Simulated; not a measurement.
**CrAuS2: the effect of functional**

CrAuS2:

```
CELL_PARAMETERS angstrom
1.75874 1.01541 7.06033
-1.75874 1.01541 7.06033
0.00000 -2.03081 7.06033
ATOMIC_POSITIONS crystal
Au 0.00000 0.00000 0.00000
Cr 0.50000 0.50000 0.50000
S 0.10768 0.10768 0.10768
S 0.89232 0.89232 0.89232
```

The cell comes from a database or a generator and needn't be the stable form of this composition.

The cell isn't the ideal one: volume scaled by 0.98.

Alike in all runs:

- Program: an electronic-structure code
- Task: single point
- Potentials or basis: all-electron LAPW, scalar-relativistic
- Cutoff: 295 eV (chosen from the basis error)
- Basis error allowed: 0.002 eV/atom
- k mesh: 9 × 9 × 9
- Occupations: fermi-dirac, width 0.05 eV
- Spin: collinear spin, ferromagnetic start
- Starting moments: [0.0, 3.0, 0.0, 0.0] μB

```tsv
functional	gap on the mesh (eV)	pressure (GPa)	largest force (eV/Å)
LDA	0.30	-5.1	0.30
PBEsol	0.49	-1.9	0.26
r2SCAN	?	?	?
```

Problem. What does the run with functional r2SCAN give?

Solution. gap on the mesh 1.16 eV; pressure 2.1 GPa; largest force 0.01 eV/Å.

Caveats: spin-orbit coupling is left out, which moves the levels of the heavy elements; an odd mesh through Γ misses points on the zone boundary, where band edges often lie; a cell with one magnetic atom can't hold antiferromagnetic order, which such compounds often take.

Wall time of the runs with 4 atoms in the input: LDA single point, 71 s; PBEsol single point, 75 s; r2SCAN single point, 96 s. They ran on 4 threads of Intel Xeon at 2.7 GHz. Launch command: `dft run input.yaml --threads 4 --pin off --max-ram 12288MiB --backend cpu --events-out ev --progress --plain --runs-dir out`. This isn't a like-for-like benchmark. The hosts were shared, and the program was a development build.
